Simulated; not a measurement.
# I in [Kr] 4d10 5s2 5p5: an all-electron calculation

Wanted: eigenvalues, radial structure and energy terms of neutral iodine.

Program: a radial shooting solver on a logarithmic mesh, Libxc functionals. Level of theory: Dirac Kohn-Sham, LDA (Slater exchange, Perdew-Wang correlation), spin-unpolarised, spherical densities, point nucleus; open shells fill j = l - 1/2 first. These are calculated values, not measurements, unless marked.

## 1. The atom as given

* element: iodine (Z = 53)
* charge: 0
* electrons: 53
* configuration: [Kr] 4d10 5s2 5p5

## 2. Self-consistent calculation

The run's settings:

```text
Z 53
configuration [Kr] 4d10 5s2 5p5 6s0 4f0 5d0 6p0
relativity Dirac
functional lda,pw
spin unpolarised
j_filling energy
nucleus point
c 137.035999084
```

The run is started by

```sh
$ python run_ks.py task.json out
```

All runs below come from this command, one after another.

What does the calculation give?

**Answer**, as computed:

```
                        quantity                   value
                    total energy     -7113.24826 hartree
exchange-correlation share of it                  2.47 %
                            −T/E                  1.0597
          highest occupied level        5p3/2, -6.874 eV
    most extended occupied level  5p3/2, <r> = 2.52 bohr
 radius at density 0.001 e/bohr³               4.52 bohr
    maxima of the radial density                       4
         ionisation energy, NIST        10.451 (exp.) eV
```

What this shows: The radial density shows 4 maxima for 5 occupied principal shells; where shells overlap, one shows as a shoulder or not at all. Relativity lifts −T/E to 1.060. The top level binds by 6.874 eV, 66 % of the NIST ionisation energy of 10.451 eV; the potential of a semilocal functional falls off too fast, so its top eigenvalue is too shallow. Spin polarisation and multiplet splitting are left out.

**Sources of the measured values.**

NIST reports: ionisation energy of I 10.4512 eV.

The run behind this took 0.2 s of wall time on one thread of Intel Xeon Platinum 8488C. The host was shared with other jobs.
